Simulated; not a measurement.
# FH₆NSi₂: reading failed and doubtful runs

Aim: try 3 inputs for FH₆NSi₂ as typed, read how each ends, and find what has to change.

Program: an electronic-structure code, Gaussian basis. Level of theory: the settings change from run to run. These are calculated values, not measurements.

### Step 1. The geometry

An earlier PBE0-D4 in a triple-zeta def2 set relaxation fixed the geometry.

10 atoms, charge 0, spin multiplicity 1.

Atoms are counted from 1 here; the program's logs count them from 0.

Bond lengths: N1–Si2 1.722 Å, N1–H5 1.008 Å, N1–H6 1.008 Å, Si2–Si3 2.346 Å, Si2–H7 1.496 Å, Si2–H8 1.489 Å, Si3–F4 1.612 Å, Si3–H9 1.488 Å, Si3–H10 1.487 Å. Angles: Si2–N1–H5 119.2°, Si2–N1–H6 120.0°, H5–N1–H6 110.7°, N1–Si2–Si3 107.7°, N1–Si2–H7 116.0°, N1–Si2–H8 108.4°, Si3–Si2–H7 108.9°, Si3–Si2–H8 109.2°, H7–Si2–H8 106.5°, Si2–Si3–F4 108.6°, Si2–Si3–H9 112.1°, Si2–Si3–H10 112.3°, F4–Si3–H9 107.7°, F4–Si3–H10 107.1°, H9–Si3–H10 108.8°.

### Step 2. Attempt 1

in.yaml

```yaml
crystal:
  periodic: [false, false, false]
  atoms:
    - {symbol: N, position_ang: [-1.162629, 0.063584, -1.270543]}
    - {symbol: Si, position_ang: [-0.706342, -0.509394, 0.052329]}
    - {symbol: Si, position_ang: [1.430719, 0.548304, 0.835736]}
    - {symbol: F, position_ang: [1.216632, 1.826290, 1.003001]}
    - {symbol: H, position_ang: [-1.085808, 0.999258, -1.145792]}
    - {symbol: H, position_ang: [-1.842219, -0.360437, -1.922538]}
    - {symbol: H, position_ang: [-1.534761, -0.747798, 1.508412]}
    - {symbol: H, position_ang: [-0.248011, -2.121941, -0.430380]}
    - {symbol: H, position_ang: [1.888737, -0.134108, 2.000874]}
    - {symbol: H, position_ang: [2.360200, 0.408136, -0.104461]}
basis:
  gaussian: {orbitals: 6-31G, nuclear_model: gaussian}
hamiltonian: {xc: {name: wB97X-V}}
accuracy: high
relax: {f_tol: 0.0001, max_steps: 1}
output: {forces: true}
```

The run is started by

```
> dft run in.yaml --threads 2 --pin off --events-out ev --progress --plain --max-ram 4352MiB
```

The program printed:

```text
Functional definition: wB97X-V
  name "wB97X-V"
  cite "Mardirossian & Head-Gordon, Phys. Chem. Chem. Phys. 16, 9904 (2014) doi:10.1039/C3CP54374A"
  cite "Becke, J. Chem. Phys. 107, 8554 (1997) doi:10.1063/1.475007"
  cite "Vydrov & Van Voorhis, J. Chem. Phys. 133, 244103 (2010) doi:10.1063/1.3521275"
  parameter omega = 0.3/bohr
  parameter cx = 0.167
  parameter cx1 = 0.603
  parameter cx2 = 1.194
  parameter css0 = 0.556
  parameter css1 = -0.257
  parameter cos0 = 1.219
  parameter cos1 = -1.850
  parameter b = 6.0
  parameter c = 0.01
  exchange = spin_sum(e_x_unif_sr(omega)*poly(b97_u_x, 1 - cx, cx1, cx2)) + cx*exact_x_sr(omega) + exact_x_lr(omega)
  correlation = spin_sum(e_c_pw_same_spin*poly(b97_u_same, css0, css1))
      + integral(e_c_pw_opposite_spin*poly(b97_u_opposite, cos0, cos1)) + vv10(b, c)
1459 factors; integrals over basis functions are off by at most 2.2e-9 eV
377 factors; integrals over basis functions are off by at most 9.5e-10 eV
mean field evaluation 1: about -20040.8984 eV, gradient 5.0e1 eV
mean field evaluation 2: about -20041.7073 eV, gradient 4.7e1 eV
mean field evaluation 4: about -20045.5761 eV, gradient 4.2e-1 eV
mean field evaluation 8: about -20045.6185 eV, gradient 6.0e-2 eV
mean field evaluation 16: about -20045.6185 eV, gradient 5.9e-6 eV
mean field -20045.61849123 eV, -736.6628921446 hartree, gradient 1.6e-8 eV, S^2 0.000000; 0 other end points of the search recorded, 0 dependent functions left out
the calculation of the forces begins
reference -20045.61849104 eV, -736.6628921374 hartree; 25, 25 occupied and 31, 31 virtual orbitals, 1459 factors
relax step   1: F+E_penalty+E_count = -20045.61849123 eV  Δ(F+E_penalty+E_count) = +0.000e0 eV  max|allowed force component| = 3.218e1 eV/Å  Δτ_max = 0.0000 Å  (31 SCF iters, accepted)
Error: geometry relaxation did not converge after 1 steps: max|allowed force component| = 3.22e1 eV/Å (threshold 1.0e-4). Raise `relax.max_steps` over both its present limit and 1, loosen `relax.f_tol`, or start from a geometry closer to equilibrium. Where this run's directory can be resumed (`checkpoint.write`), a resume goes on for up to `relax.max_steps` more
```

It took 42 s on 2 threads of Arm Neoverse V1, shared host; peak memory 0.38 GiB.

Diagnosis: The run did not converge. The relaxation is allowed too few steps for its threshold. The start was also shaken off the relaxed geometry, so there is far to go. Fix: raise relax.max_steps.

### Step 3. Attempt 2

in.yaml

```yaml
crystal:
  periodic: [false, false, false]
  atoms:
    - {symbol: N, position_ang: [-1.188812, 0.128236, -1.309938]}
    - {symbol: Si, position_ang: [-0.574815, -0.698136, 0.070851]}
    - {symbol: Si, position_ang: [1.383205, 0.401840, 0.747712]}
    - {symbol: F, position_ang: [1.056912, 1.970612, 0.928074]}
    - {symbol: H, position_ang: [-1.273924, 1.131927, -1.284558]}
    - {symbol: H, position_ang: [-1.934958, -0.279371, -1.850802]}
    - {symbol: H, position_ang: [-1.503468, -0.799884, 1.239777]}
    - {symbol: H, position_ang: [-0.239871, -2.093627, -0.326958]}
    - {symbol: H, position_ang: [1.889960, -0.106468, 2.050932]}
    - {symbol: H, position_ang: [2.468971, 0.293770, -0.262288]}
basis:
  gaussian: {orbitals: aug-pcseg-2}
total_charge: 1
magnetization: {spin_polarized: true, initial_magnetization: 1}
hamiltonian: {xc: {name: B2GP-PLYP}}
kpoints: {mp_grid: {grid: [2, 2, 2]}}
output: {forces: true}
```

Same command.

The program printed:

```text
Error: invalid value for `basis.gaussian`: such a run doesn't read kpoints; remove what it names
```

Wall time 0.05 s (2 threads of Arm Neoverse V1, shared host).

**Diagnosis.** Refused before any calculation. The input holds a key that doesn't belong there. It also asks for charge 1 and multiplicity 2, another species or state than the molecule above. 

### Step 4. Attempt 3

in.yaml

```yaml
crystal:
  periodic: [false, false, false]
  atoms:
    - {symbol: N, position_ang: [-1.188812, 0.128236, -1.309938]}
    - {symbol: Si, position_ang: [-0.574815, -0.698136, 0.070851]}
    - {symbol: Si, position_ang: [1.383205, 0.401840, 0.747712]}
    - {symbol: F, position_ang: [1.056912, 1.970612, 0.928074]}
    - {symbol: H, position_ang: [-1.273924, 1.131927, -1.284558]}
    - {symbol: H, position_ang: [-1.934958, -0.279371, -1.850802]}
    - {symbol: H, position_ang: [-1.503468, -0.799884, 1.239777]}
    - {symbol: H, position_ang: [-0.239871, -2.093627, -0.326958]}
    - {symbol: H, position_ang: [1.889960, -0.106468, 2.050932]}
    - {symbol: H, position_ang: [2.468971, 0.293770, -0.262288]}
basis:
  gaussian: {orbitals: aug-cc-pVDZ, final_grid: {core_spheres: 5, valence_spheres: 4, degree: 11}}
hamiltonian: {xc: {name: HF}}
correlation: {method: mp2, frozen_orbitals: {N: 0}}
output: {forces: true}
```

The command is unchanged.

The program printed:

```text
Functional definition: HF
  name "HF"
  cite "Fock, Z. Phys. 61, 126 (1930) doi:10.1007/BF01340294"
  parent pbe
  exchange = exact_x
  correlation = 0
Error: "frozen_orbitals" has no count for Si
```

Run time: 0.05 s. Hardware: 2 threads of Arm Neoverse V1, shared host.

What is wrong: The program refused the input. Frozen orbitals are typed for one element alone, and the program wants a count for each. Fix: leave frozen_orbitals out, or give every element a count that its core really has.

### Step 5. How the tries ended

| attempt | level | ended | cause | time |
| --- | --- | --- | --- | --- |
| 1 | wB97X-V/6-31G | not converged | the relaxation is allowed too few steps for its threshold | 42 s |
| 2 | B2GP-PLYP/aug-pcseg-2 | refused | the input holds a key that doesn't belong there | 0.05 s |
| 3 | MP2/aug-cc-pVDZ | refused | frozen orbitals are typed for one element alone, and the program wants a count for each | 0.05 s |

**Reading.** 1 not converged, 2 refused. A refusal costs next to no computing time.
